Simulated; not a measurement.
# Na2Au (I4/mcm): from the first guess to the electronic structure, part 2 of 2

Aim: bring Na2Au (I4/mcm) to zero pressure, then compute its bands, density of states and charges.

DFT r²SCAN, scalar-relativistic, plane waves, PAW (the target; the first runs use scalar-relativistic PBE). Earlier steps stand in the parts before.

## (8) Bands and density of states at the final cell

Contents of input.yaml:

```yaml
crystal:
  lattice:
    - [-3.6763061801, 3.6763061801, 2.775235428]
    - [3.6763061801, -3.6763061801, 2.775235428]
    - [3.6763061801, 3.6763061801, -2.775235428]
  atoms:
    - { symbol: Na, position: [0.1746768248, 0.6746768248, 0.8493536496] }
    - { symbol: Na, position: [0.6746768248, 0.8253231752, 0.5] }
    - { symbol: Na, position: [0.8253231752, 0.3253231752, 0.1506463504] }
    - { symbol: Na, position: [0.3253231752, 0.1746768248, 0.5] }
    - { symbol: Au, position: [0.75, 0.75, 0.0] }
    - { symbol: Au, position: [0.25, 0.25, 0.0] }
basis:
  ecutwfc: 500
  ecutrho_ratio: 4
kpoints:
  mp_grid: { grid: [6, 6, 6] }
  band_path:
    path:
      - [[0.0, 0.0, 0.0], [0.0, 0.0, 0.5], [-0.5, 0.5, 0.5], [0.0, 0.0, 0.0], [0.39246767, 0.39246767, -0.39246767]]
      - [[-0.39246767, 0.60753233, 0.39246767], [-0.5, 0.5, 0.5]]
      - [[0.0, 0.0, 0.5], [0.25, 0.25, 0.25], [0.0, 0.5, 0.0], [0.0, 0.0, 0.0]]
    npoints: 14
hamiltonian:
  xc: r2scan
scf:
  occupations: { method: gaussian, width: 0.05 }
  n_extra_bands: 29
output:
  forces: true
  stress: true
  eigenvalues: true
  populations: true
  dos: { projected: true, de: 0.02, nscf_kmesh: { grid: [9, 9, 9] } }
  bader: true
  write_density: true
  write_potential: true
  elf: true
  volumetric_format: npy
```

Launch:

```
$ dft run input.yaml --threads 4 --pin off --max-ram 7168MiB --backend cpu --events-out ev --progress --plain --runs-dir out
```

Standard output:

```text
Warning: RAYON_NUM_THREADS=4 ignored (pool sized by the plan → 4); use --threads N
scf.n_extra_bands = 29 over 37 filled bands (N_el = 74.0): the run solves 66 bands
Engine: dft, aarch64-unknown-linux-gnu
Pseudopotentials: kind: paw
Pseudopotential: Na, paw, valence charge 9, recommended cutoff 500 eV (meta_gga), Na.paw
Pseudopotential: Au, paw, valence charge 19, recommended cutoff 500 eV (meta_gga), Au.paw
Functional definition: r2SCAN
  parameter k0 = 0.174
  parameter k1 = 0.065
  parameter a1 = 4.9479
  exchange = r2scan_x(k0 = k0, k1 = k1, a1 = a1)
  correlation = r2scan_c
Crystal: 6 atoms, lattice volume = 150.032 Å³
Basis set: ecut = 500 eV, 3807 PW (Γ), exchange–correlation on 180×180×180 points (64 copies of the dense FFT grid, shifted against one another)
Bands: 66, of which v1, the nominal top of the filled ones, is band 37 counted from 1 (36 counted from 0)
Symmetry: 16 space group operations
Space group: I4/mcm (ITA 140), of the structure as read, at distance tolerance 5.3e-5 Å
k-points: 30 of 216
Non-local potential: Na, projectors of the file, l = 0: 3, l = 1: 2, l = 2: 1
Non-local potential: Au, projectors of the file, l = 0: 3, l = 1: 2, l = 2: 2, l = 3: 1
PAW form: soft (Blöchl's): semilocal exchange-correlation on the pseudo side does not see the compensation charge
PAW frozen core: Na, regenerated for the run's functional (the file was generated under x = pbe(κ = 0.804, μ = 0.2195149727645171), c = pbe(β = 0.06672455060314922))
PAW frozen core: Au, regenerated for the run's functional (the file was generated under x = pbe(κ = 0.804, μ = 0.2195149727645171), c = pbe(β = 0.06672455060314922))
PAW one-centre angular grid: Na, 302 points (default); XC on 339 of its mesh's 2595 points in the sphere
PAW one-centre angular grid: Au, 590 points (default); XC on 160 Gauss nodes
Initial density: superposition of atomic densities (neutral atoms: chi_scale 0, normalization atom), corrected by the library's trained network
Initial wavefunctions: pseudopotential atomic-orbital guess
Functional: x = r2scan, c = r2scan; τ floored in thin density (d = 2e-4 eV/Å³)
SCF iter   1: F=—  HF=-32283.222499 eV  |F-HF|=—  |Δ(HF+E_count)|=         —  Δρ=9.92e-3  dr2=1.90e-1  dr2_τ=3.04e-2  ethr=1.77e-3  ⟨swp⟩=6.0  Hψ=8229  notcnv=0  defer=470
preconditioner: auto → Kerker (q_TF=auto, 2.425 Å⁻¹)  [metal: Δε(μ)=0.046 eV  Ē_g=14.330 eV  σ=0.050 eV  W_gap=0.49  n_scr=38 (ndim 8)  ℏωp=15.5 eV  f_vac=0.002  D(μ)=1.99/eV (n_scr^D=12)]
SCF iter   2: F=—  HF=-32283.207806 eV  |F-HF|=—  |Δ(HF+E_count)|=   1.47e-2  Δρ=3.60e-3  dr2=4.15e-2  dr2_τ=3.76e-3  ethr=2.57e-4  ⟨swp⟩=2.9  Hψ=3272  notcnv=0  defer=683
SCF iter   3: F=—  HF=-32283.203146 eV  |F-HF|=—  |Δ(HF+E_count)|=   4.66e-3  Δρ=1.48e-3  dr2=1.01e-2  dr2_τ=2.23e-4  ethr=5.61e-5  ⟨swp⟩=2.2  Hψ=1848  notcnv=0  defer=683
preconditioner: auto → Resta (q_TF=auto, 2.425 Å⁻¹)  ε∞=2.2  [insulator: Δε(μ)=0.071 eV  Ē_g=14.185 eV  σ=0.050 eV  W_gap=0.50  n_scr=38 (ndim 8)  ℏωp=15.5 eV  f_vac=0.000  D(μ)=2.17/eV (n_scr^D=12)  ε∞_Penn≈2.2]
SCF iter   4: F=—  HF=-32283.201911 eV  |F-HF|=—  |Δ(HF+E_count)|=   1.23e-3  Δρ=6.01e-4  dr2=5.85e-4  dr2_τ=4.54e-5  ethr=1.37e-5  ⟨swp⟩=2.0  Hψ=1840  notcnv=0  defer=683
SCF iter   5: F=—  HF=-32283.201903 eV  |F-HF|=—  |Δ(HF+E_count)|=   8.91e-6  Δρ=2.66e-4  dr2=1.40e-4  dr2_τ=1.93e-5  ethr=7.90e-7  ⟨swp⟩=2.1  Hψ=2540  notcnv=0  defer=683
SCF iter   6: F=—  HF=-32283.201877 eV  |F-HF|=—  |Δ(HF+E_count)|=   2.52e-5  Δρ=6.98e-5  dr2=7.18e-6  dr2_τ=2.54e-7  ethr=1.89e-7  ⟨swp⟩=2.2  Hψ=1831  notcnv=0  defer=683
SCF iter   7: F=—  HF=-32283.201848 eV  |F-HF|=—  |Δ(HF+E_count)|=   2.93e-5  Δρ=1.47e-5  dr2=3.88e-7  dr2_τ=3.85e-8  ethr=9.70e-9  ⟨swp⟩=2.0  Hψ=2434  notcnv=0  defer=683
SCF iter   8: F=-32283.201848 eV  HF=-32283.201848 eV  |F-HF|=1.27e-8  |Δ(HF+E_count)|=   2.63e-7  Δρ=1.86e-6  dr2=7.13e-9  dr2_τ=2.81e-10  ethr=1.35e-10  ⟨swp⟩=20.3  Hψ=17282  notcnv=0
SCF 1 converged in 8 iterations: F = -32283.201848 eV  dr2 = 7.13e-9
NSCF: frozen V_eff on 115 k-points
NSCF: frozen V_eff on 75 k-points
SCF converged after 8 iterations
Free energy (F): -32283.201848 eV
Harris-Foulkes:  -32283.201848 eV  (|F-HF|=1.27e-8)
Internal energy: -32283.198975 eV  (E = F + TS)
E sigma→0 (E₀):  -32283.200412 eV
Entropy (-TS):   -0.002873 eV (-0.479 meV/atom)
Fermi energy:    6.703143 eV
--- Per-component energies (eV) ---
  E_band       = -1794.560389
  E_kinetic    = 1695.356777
  E_local      = -11595.516189  (includes V_loc(G=0)·N_el)
  E_nonlocal   = 611.225520
  E_hartree    = 4614.228062
  E_xc         = -582.816057
  E_vxc        = -836.328504  (∫ρ·V_xc dr)
  E_paw        = -20531.723679  (= ΣΔE_a)
  E_vpaw       = -961.119264  (= ΣTr[D̂ρ^β])
  E_aug_tail   = 0.001482  (compensation charges beyond the density's cutoff)
  E_vtau       = 63.362003  (kinetic-family band-sum trace: ∫τ·v_τ [+ j·A + Jᵃ·Aᵃ] dr)
  E_ewald      = -6493.497175
  E_core_change = -0.457717  (= ΣΔE_core)
  E_smearing   = -0.002873  (= −TS)
  E_closure    = -0.000000  (closes the sum)
  Σ components = -32283.201848   (vs F -32283.201848, Δ=0.00e0)
--- Forces (eV/Å), atoms counted from 1 ---
  atom   1  Na    -0.00887571    -0.00887571     0.00000000
  atom   2  Na     0.00887571    -0.00887571    -0.00000000
  atom   3  Na     0.00887571     0.00887571     0.00000000
  atom   4  Na    -0.00887571     0.00887571    -0.00000000
  atom   5  Au    -0.00000000     0.00000000     0.00000000
  atom   6  Au     0.00000000    -0.00000000     0.00000000
  max |Σ_I F_I| component: 1.73e-18 eV/Å
--- Stress (GPa, compression-positive) ---
       -0.016867       0.000000      -0.000000
        0.000000      -0.016867      -0.000000
       -0.000000      -0.000000       0.074654
  P = ⅓ Tr σ = 0.0136 GPa (0.136 kbar)
--- Band table (eV; the first three rows and the last of 30) ---
  k-point 0: bands = ["-100.9900", "-100.9819", "-51.9404", "-51.8201", "-51.8201", "-51.8023", "-51.8023", "-51.7443", "-48.4122", "-48.4104", "-48.4059", "-48.4059", "-18.8850", "-18.8850", "-18.8705", "-18.8660", "-18.8438", "-18.8438", "-18.8324", "-18.8177", "-18.7885", "-18.7885", "-18.7808", "-18.7764", "-0.1464", "1.3853", "1.4332", "1.4332", "2.0581", "2.2810", "2.6471", "2.6712", "3.1962", "3.5987", "3.5987", "7.3856", "7.4396", "7.4396", "8.0997", "8.8734", "9.6601", "9.6601", "10.1169", "10.8562", "12.2983", "12.2983", "12.5650", "15.1103", "15.2962", "15.2962", "15.4384", "20.1701", "20.1701", "20.3102", "20.3446", "21.0401", "21.1680", "21.1680", "21.5978", "22.1743", "22.3710", "22.7218", "22.7896", "23.0845", "23.0845", "23.1715"]
  k-point 1: bands = ["-100.9900", "-100.9819", "-51.9404", "-51.8201", "-51.8201", "-51.8023", "-51.8023", "-51.7443", "-48.4120", "-48.4104", "-48.4060", "-48.4059", "-18.8857", "-18.8852", "-18.8691", "-18.8661", "-18.8446", "-18.8435", "-18.8311", "-18.8184", "-18.7895", "-18.7890", "-18.7803", "-18.7766", "-0.1041", "1.4296", "1.4501", "1.4736", "2.0828", "2.2618", "2.6547", "2.6582", "3.1649", "3.5987", "3.5988", "5.9921", "7.5722", "7.9830", "8.5069", "8.6572", "9.2459", "10.2453", "10.4982", "11.5561", "11.8111", "12.0819", "12.9374", "14.5705", "14.7008", "16.8032", "16.8647", "18.6897", "18.7959", "19.6588", "19.7414", "20.3905", "20.4996", "20.5830", "21.5896", "22.0427", "22.1674", "22.7570", "23.3566", "23.4453", "23.5684", "23.9384"]
  k-point 2: bands = ["-100.9900", "-100.9819", "-51.9404", "-51.8202", "-51.8201", "-51.8023", "-51.8023", "-51.7443", "-48.4116", "-48.4106", "-48.4063", "-48.4059", "-18.8870", "-18.8856", "-18.8689", "-18.8619", "-18.8481", "-18.8430", "-18.8277", "-18.8205", "-18.7914", "-18.7899", "-18.7795", "-18.7772", "-0.0240", "1.4223", "1.4844", "1.6896", "2.1812", "2.2244", "2.6290", "2.6701", "3.1094", "3.5986", "3.5990", "4.7435", "7.7026", "7.9527", "8.4653", "8.7930", "9.1562", "10.7648", "11.1587", "11.4285", "11.4463", "12.8453", "13.9949", "15.2505", "15.2782", "16.2831", "16.7621", "18.1087", "18.1748", "18.3593", "18.7194", "19.6155", "19.9890", "20.2909", "20.3196", "21.8694", "22.4067", "23.1893", "23.4566", "24.0051", "24.0763", "24.4192"]
  k-point 29: bands = ["-100.9900", "-100.9819", "-51.9404", "-51.8202", "-51.8202", "-51.8023", "-51.8023", "-51.7442", "-48.4107", "-48.4107", "-48.4065", "-48.4062", "-18.8977", "-18.8767", "-18.8663", "-18.8553", "-18.8553", "-18.8439", "-18.8237", "-18.8237", "-18.8039", "-18.7803", "-18.7803", "-18.7781", "0.1020", "1.4926", "1.4926", "2.0525", "2.2900", "2.4173", "2.5773", "2.6960", "2.9184", "3.5989", "3.5989", "5.3654", "5.3654", "6.5856", "6.9971", "7.7989", "11.6830", "11.6830", "12.3453", "12.5017", "14.2121", "14.7608", "14.7608", "15.4796", "16.5884", "16.5884", "17.2174", "17.2174", "17.7198", "18.1716", "18.1742", "18.1742", "18.2348", "18.4129", "18.8268", "19.1823", "19.6620", "21.2489", "21.2489", "21.3053", "22.9539", "24.8656"]
--- Löwdin populations: 6 sites ---
  site symbol       q [e]
     0     Na      8.7643
     1     Na      8.7643
     2     Na      8.7643
     3     Na      8.7643
     4     Au     19.2740
     5     Au     19.2740
  spilling = 0.005339 (of n_electrons = 74.000000)
--- Bader charges: 6 sites ---
  site symbol  charge [e]  shift [e]
     0     Na      0.7138     0.0000
     1     Na      0.7139     0.0000
     2     Na      0.7138     0.0000
     3     Na      0.7139     0.0000
     4     Au     -1.4277     0.0001
     5     Au     -1.4275     0.0001
  estimated error of the sums over rays = 3.0e-4 e
```

It took 46 s on 4 threads of Arm Neoverse V2, shared host; peak memory 1.3 GiB.

This gives: volume 25.005 Å³/atom, pressure 0.01 GPa, no gap.

Levels next to the Fermi level at the named points, in eV from the Fermi level:

```
point             filled           empty
    Γ  -3.51 -3.10 -3.10  0.68 0.74 0.74
    X  -3.10 -3.10 -2.54  0.91 1.43 1.70
    M  -1.34 -1.34 -0.12  0.29 1.10 4.98
    Z  -1.86 -0.89 -0.89  0.08 3.40 3.64
   Z0  -1.86 -0.89 -0.89  0.08 3.40 3.64
    P  -4.03 -0.86 -0.86  3.29 3.29 4.37
    N  -4.26 -4.15 -4.15  0.14 0.14 1.17
```

Bands that cross the Fermi level on the path (counted from 0), with the number of crossings: 35: 4, 36: 7, 37: 5, 38: 2.

Counts of states by energy window, in eV from the Fermi level:

```
from  to  total  Au 5d  Na 3s  Au 6s
  -7  -6   1.04   0.53   0.10   0.40
  -6  -5   2.60   2.17   0.14   0.28
  -5  -4  12.85  11.49   0.55   0.74
  -4  -3   6.07   5.16   0.17   0.70
  -3  -2   0.51   0.09   0.19   0.20
  -2  -1   1.23   0.13   0.76   0.25
  -1   0   1.62   0.11   1.05   0.25
   0   1   1.92   0.07   1.12   0.18
   1   2   2.37   0.08   0.87   0.22
   2   3   2.34   0.05   0.52   0.16
   3   4   2.13   0.04   0.32   0.16
   4   5   2.56   0.02   0.36   0.11
   5   6   2.74   0.02   0.29   0.07
```

The projection uses the shells of the potentials' files: it has no valence p orbitals on Na, Au, so such weight is missing from the shares.

The maps below are laid out on this run's own conventional cell (a, b, c = 7.353, 7.353, 5.550 Å).

Density in a lattice plane of the grid's cell (edges 7.35 and 7.35 Å, at 0.000 of the third edge), which holds Na.

Ten even steps from '0' (0.02 e/Å³) to '9' (16.33 e/Å³):
```
000000000000000000000000
000000012000000000000000
000000179500000000000000
000000179500000000000000
000000012000000000012000
000000000000000000179500
000000000000000000179500
000000000000000000012000
000000000000000000000000
000000000000000000000000
000000000000000000000000
000021000000000000000000
000597100000000000000000
000597100000000000000000
000021000000000021000000
000000000000000597100000
000000000000000597100000
000000000000000021000000
000000000000000000000000
000000000000000000000000
```
Columns run along the first of these edges and rows up along the second, over one cell in 24 and 20 even steps from the bottom left corner. Atoms in the plane (fractional): Na at (0.67, 0.17), Na at (0.83, 0.67), Na at (0.33, 0.83), Na at (0.17, 0.33).

ELF in the same plane.

Values, 12 rows by 12 columns:
```
0.29 0.28 0.13 0.19 0.54 0.13 0.07 0.38 0.26 0.21 0.26 0.28
0.26 0.26 0.03 0.58 0.24 0.54 0.02 0.26 0.15 0.03 0.03 0.13
0.08 0.21 0.03 0.38 0.58 0.19 0.08 0.21 0.03 0.37 0.58 0.18
0.02 0.26 0.15 0.03 0.03 0.13 0.26 0.26 0.03 0.58 0.24 0.54
0.07 0.38 0.26 0.21 0.26 0.28 0.29 0.28 0.13 0.18 0.54 0.13
0.36 0.07 0.02 0.08 0.26 0.29 0.30 0.29 0.26 0.08 0.02 0.07
0.07 0.13 0.54 0.18 0.13 0.28 0.29 0.28 0.26 0.21 0.26 0.38
0.02 0.54 0.24 0.58 0.03 0.26 0.26 0.13 0.03 0.03 0.15 0.26
0.08 0.18 0.58 0.37 0.03 0.21 0.08 0.19 0.58 0.38 0.03 0.21
0.26 0.13 0.03 0.03 0.15 0.26 0.02 0.54 0.24 0.58 0.03 0.26
0.29 0.28 0.26 0.21 0.26 0.38 0.07 0.13 0.54 0.19 0.13 0.28
0.30 0.29 0.26 0.08 0.02 0.07 0.36 0.07 0.02 0.08 0.26 0.29
```
Columns run along the first of these edges and rows up along the second, over one cell in 12 and 12 even steps from the bottom left corner. Atoms in the plane (fractional): Na at (0.67, 0.17), Na at (0.83, 0.67), Na at (0.33, 0.83), Na at (0.17, 0.33).

Both are smooth fields of the valence electrons: close to the nuclei they are not physical.

The highest ELF values outside the cores: 0.51 between the atoms, 2.3 Å from Na.

ELF in the plane through atom 1 (Na) and two of its nearest Au neighbours, 7.2 Å on a side, that atom in the middle and its first bond to the right.

Values, 10 rows by 13 columns:
```
0.29 0.13 0.05 0.09 0.22 0.31 0.30 0.28 0.29 0.29 0.32 0.33 0.20
0.35 0.33 0.28 0.20 0.10 0.12 0.26 0.31 0.52 0.65 0.52 0.35 0.08
0.17 0.12 0.17 0.21 0.16 0.16 0.31 0.35 0.50 0.59 0.46 0.30 0.11
0.07 0.08 0.22 0.29 0.20 0.04 0.02 0.14 0.30 0.28 0.30 0.28 0.31
0.27 0.32 0.35 0.33 0.04 0.46 0.55 0.41 0.08 0.30 0.47 0.62 0.52
0.23 0.29 0.32 0.28 0.05 0.44 0.54 0.47 0.08 0.34 0.49 0.62 0.51
0.07 0.04 0.08 0.26 0.26 0.08 0.03 0.03 0.19 0.32 0.31 0.28 0.29
0.25 0.17 0.08 0.33 0.35 0.34 0.29 0.22 0.12 0.12 0.24 0.29 0.42
0.04 0.06 0.26 0.33 0.25 0.17 0.18 0.21 0.15 0.13 0.28 0.34 0.49
0.37 0.27 0.26 0.19 0.07 0.06 0.15 0.27 0.25 0.09 0.06 0.19 0.32
```
Atoms in the plane (Å from the middle): Au (3.0, 0.0), Na (0.0, 0.0), Au (1.8, 2.5).

## (9) Summary of results

This closing draws on all 2 parts. Changes of volume or cell count from the first structure of part 1.

| quantity | value |
| --- | --- |
| space group | I4/mcm (No. 140) |
| conventional cell | a = 7.353 Å, b = 7.353 Å, c = 5.550 Å, α = 90.00°, β = 90.00°, γ = 90.00° |
| volume | 25.005 Å³/atom |
| pressure | 0.01 GPa |
| gap | none (metal) |
| states at the Fermi level | 1.8 per eV per cell |
| Bader charges | Na +0.71; Au -1.43 e |
| highest ELF outside the cores | 0.51, about 2.3 Å from Na |

Over the 5 runs shown the cell moved from 25.57 to 25.01 Å³/atom, a change of -2.2 %, where the pressure is zero within 0.01 GPa. r²SCAN puts the volume about 3 % below the PBE estimate, which also had a coarser mesh. There is no gap at this level of theory; the largest share of the states at the Fermi level is Na 3s (74 % of the projected weight). The Bader partition leaves Na most positive, at +0.71 e. Measured lattice constant a of Na2Au: 7.415 Å (quoted in “Na-Au intermetallic compounds formed under high pressure at room temperature”, 2011, arxiv:1107.1193). This calculation gives 7.353 Å (-0.8 %). The calculation is for 0 K without zero-point motion. A measured lattice constant c of Na2Au is 5.522 Å (quoted in “Na-Au intermetallic compounds formed under high pressure at room temperature”, 2011, arxiv:1107.1193); the calculated 5.550 Å misses it by +0.5 %. Spin–orbit coupling is left out, though the cell holds Au; in elements this heavy it can shift levels and gaps by tenths of an eV.
